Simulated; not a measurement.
Here is a calculation.

File run.py:

```python
import json

import ase.io
import numpy as np
import spglib

import dft as az

atoms = ase.io.read("ZrB.cif")
cell, frac, numbers = spglib.find_primitive((atoms.cell[:], atoms.get_scaled_positions(), atoms.numbers), symprec=1e-5)
atoms = ase.Atoms(numbers, cell=cell, scaled_positions=frac, pbc=True)

calculation = (
    az.Crystal.from_ase(atoms)
    .calculation()
    .kpoints(10, 10, 10)
    .functional("pbesol", dispersion="d3bj")
    .pseudopotentials(kind="paw_fr")
    .hubbard(double_counting="fll")
    .hubbard("Zr", "d", u_eff=3.0)
    .spin("noncollinear", soc=True)
    .scf(extra_bands=6)
    .occupations(method="fermi_dirac", width=0.1)
    .density()
    .potential()
    .output_files(volumetric_format="npy")
    .electron_localization_function()
    .density_of_states(energy_step=0.05, projected=False, nscf_kmesh=(15, 15, 15))
    .forces()
    .stress()
    .band_table(publish=True)
)
outcome = calculation.run(threads=2, events_out="events.jsonl")

report = outcome.report
for line in open("events.jsonl"):
    event = json.loads(line)
    if event["event"] == "scf_iter":
        d = event["data"]
        print(f"SCF {d['iter']:3d}  HF = {d['harris_foulkes_ev']:.6f} eV  dr2 = {d['dr2_ev']:.2e} eV")
    elif event["event"] in ("relax_step", "md_step"):
        d = event["data"]
        print(f"{event['event']} {d['step']:3d}  E = {d['lagrangian_ev']:.6f} eV")
np.set_printoptions(precision=5, suppress=True, linewidth=110)
print("converged:", report["converged"], "after", report["n_iterations"], "iterations")
print(f"free energy {report['free_energy_ev']:.6f} eV, Fermi level {report['fermi_energy_ev']:.4f} eV")
for key in ("band_edges_ev", "magnetization_mub", "site_moments_mub", "site_moments_nc_mub", "forces_ev_ang",
                "stress_gpa", "kpoints_frac", "eigenvalues_ev"):
    if report.get(key) is not None:
        print(key, np.array(report[key]), sep="\n")
```

ZrB.cif

```cif
data_ZrB
_cell_length_a 4.65000000
_cell_length_b 4.65000000
_cell_length_c 4.65000000
_cell_angle_alpha 90.00000000
_cell_angle_beta 90.00000000
_cell_angle_gamma 90.00000000
_space_group_name_H-M_alt 'Fm-3m'
_space_group_name_Hall '-F 4 2 3'
_space_group_IT_number 225
loop_
_space_group_symop_operation_xyz
'x,y,z'
'-x,-y,-z'
'-y,x,z'
'y,-x,-z'
'-x,-y,z'
'x,y,-z'
'y,-x,z'
'-y,x,-z'
'x,-y,-z'
'-x,y,z'
'-y,-x,-z'
'y,x,z'
'-x,y,-z'
'x,-y,z'
'y,x,-z'
'-y,-x,z'
'z,x,y'
'-z,-x,-y'
'z,-y,x'
'-z,y,-x'
'z,-x,-y'
'-z,x,y'
'z,y,-x'
'-z,-y,x'
'-z,x,-y'
'z,-x,y'
'-z,-y,-x'
'z,y,x'
'-z,-x,y'
'z,x,-y'
'-z,y,x'
'z,-y,-x'
'y,z,x'
'-y,-z,-x'
'x,z,-y'
'-x,-z,y'
'-y,z,-x'
'y,-z,x'
'-x,z,y'
'x,-z,-y'
'-y,-z,x'
'y,z,-x'
'-x,-z,-y'
'x,z,y'
'y,-z,-x'
'-y,z,x'
'x,-z,y'
'-x,z,-y'
'x,y+1/2,z+1/2'
'-x,-y+1/2,-z+1/2'
'-y,x+1/2,z+1/2'
'y,-x+1/2,-z+1/2'
'-x,-y+1/2,z+1/2'
'x,y+1/2,-z+1/2'
'y,-x+1/2,z+1/2'
'-y,x+1/2,-z+1/2'
'x,-y+1/2,-z+1/2'
'-x,y+1/2,z+1/2'
'-y,-x+1/2,-z+1/2'
'y,x+1/2,z+1/2'
'-x,y+1/2,-z+1/2'
[... 41 lines left out ...]
'y+1/2,-x,z+1/2'
'-y+1/2,x,-z+1/2'
'x+1/2,-y,-z+1/2'
'-x+1/2,y,z+1/2'
'-y+1/2,-x,-z+1/2'
'y+1/2,x,z+1/2'
'-x+1/2,y,-z+1/2'
'x+1/2,-y,z+1/2'
'y+1/2,x,-z+1/2'
'-y+1/2,-x,z+1/2'
'z+1/2,x,y+1/2'
'-z+1/2,-x,-y+1/2'
'z+1/2,-y,x+1/2'
'-z+1/2,y,-x+1/2'
'z+1/2,-x,-y+1/2'
'-z+1/2,x,y+1/2'
'z+1/2,y,-x+1/2'
'-z+1/2,-y,x+1/2'
'-z+1/2,x,-y+1/2'
'z+1/2,-x,y+1/2'
'-z+1/2,-y,-x+1/2'
'z+1/2,y,x+1/2'
'-z+1/2,-x,y+1/2'
'z+1/2,x,-y+1/2'
'-z+1/2,y,x+1/2'
'z+1/2,-y,-x+1/2'
'y+1/2,z,x+1/2'
'-y+1/2,-z,-x+1/2'
'x+1/2,z,-y+1/2'
'-x+1/2,-z,y+1/2'
'-y+1/2,z,-x+1/2'
'y+1/2,-z,x+1/2'
'-x+1/2,z,y+1/2'
'x+1/2,-z,-y+1/2'
'-y+1/2,-z,x+1/2'
'y+1/2,z,-x+1/2'
'-x+1/2,-z,-y+1/2'
'x+1/2,z,y+1/2'
'y+1/2,-z,-x+1/2'
'-y+1/2,z,x+1/2'
'x+1/2,-z,y+1/2'
'-x+1/2,z,-y+1/2'
'x+1/2,y+1/2,z'
'-x+1/2,-y+1/2,-z'
'-y+1/2,x+1/2,z'
'y+1/2,-x+1/2,-z'
'-x+1/2,-y+1/2,z'
'x+1/2,y+1/2,-z'
'y+1/2,-x+1/2,z'
'-y+1/2,x+1/2,-z'
'x+1/2,-y+1/2,-z'
'-x+1/2,y+1/2,z'
'-y+1/2,-x+1/2,-z'
'y+1/2,x+1/2,z'
'-x+1/2,y+1/2,-z'
'x+1/2,-y+1/2,z'
'y+1/2,x+1/2,-z'
'-y+1/2,-x+1/2,z'
'z+1/2,x+1/2,y'
'-z+1/2,-x+1/2,-y'
'z+1/2,-y+1/2,x'
'-z+1/2,y+1/2,-x'
'z+1/2,-x+1/2,-y'
'-z+1/2,x+1/2,y'
'z+1/2,y+1/2,-x'
'-z+1/2,-y+1/2,x'
'-z+1/2,x+1/2,-y'
'z+1/2,-x+1/2,y'
'-z+1/2,-y+1/2,-x'
'z+1/2,y+1/2,x'
'-z+1/2,-x+1/2,y'
'z+1/2,x+1/2,-y'
'-z+1/2,y+1/2,x'
'z+1/2,-y+1/2,-x'
'y+1/2,z+1/2,x'
'-y+1/2,-z+1/2,-x'
'x+1/2,z+1/2,-y'
'-x+1/2,-z+1/2,y'
'-y+1/2,z+1/2,-x'
'y+1/2,-z+1/2,x'
'-x+1/2,z+1/2,y'
'x+1/2,-z+1/2,-y'
'-y+1/2,-z+1/2,x'
'y+1/2,z+1/2,-x'
'-x+1/2,-z+1/2,-y'
'x+1/2,z+1/2,y'
'y+1/2,-z+1/2,-x'
'-y+1/2,z+1/2,x'
'x+1/2,-z+1/2,y'
'-x+1/2,z+1/2,-y'
loop_
_atom_site_label
_atom_site_type_symbol
_atom_site_symmetry_multiplicity
_atom_site_Wyckoff_symbol
_atom_site_fract_x
_atom_site_fract_y
_atom_site_fract_z
_atom_site_occupancy
Zr1 Zr 4 a 0.0000000000 0.0000000000 0.0000000000 1
B1 B 4 b 0.5000000000 0.0000000000 0.0000000000 1
```

Potentials or basis: as the typed override names.

Run with:

```sh
$ python run.py
```

Question: Predict the density of states at the Fermi level.

Answer: 1.01 states/eV per cell.

Question: What does it give for the band gap on the k mesh?

Answer: None (metal or under the smearing width).

Question: Predict the pressure.

Answer: 28.3 GPa.

Question: Estimate the net moment.

Answer: 0.00 μB per cell.

States per cell in windows of 1 eV (zero at the Fermi level; states under -8 eV left out):
```tsv
from (eV)	total
-8.0	0.14
-7.0	0.45
-6.0	1.01
-5.0	0.38
-4.0	0.20
-3.0	0.85
-2.0	1.05
-1.0	2.85
0.0	0.73
1.0	0.33
2.0	0.51
3.0	0.70
4.0	0.91
5.0	1.19
6.0	1.06
7.0	0.62
```

Caveat: the pressure on the cell as given is tens of GPa; pairwise dispersion overbinds metals, which lowers pressure and volume; the U is typed as a test and isn't derived for this compound. The state reached can hang on the start; a lower one may exist.

Run time: the run behind this (2 atoms in its input) needed 9.9 s of wall time on 2 threads of Arm Neoverse V2. The host was shared, so the time is rough. The program was a development build.
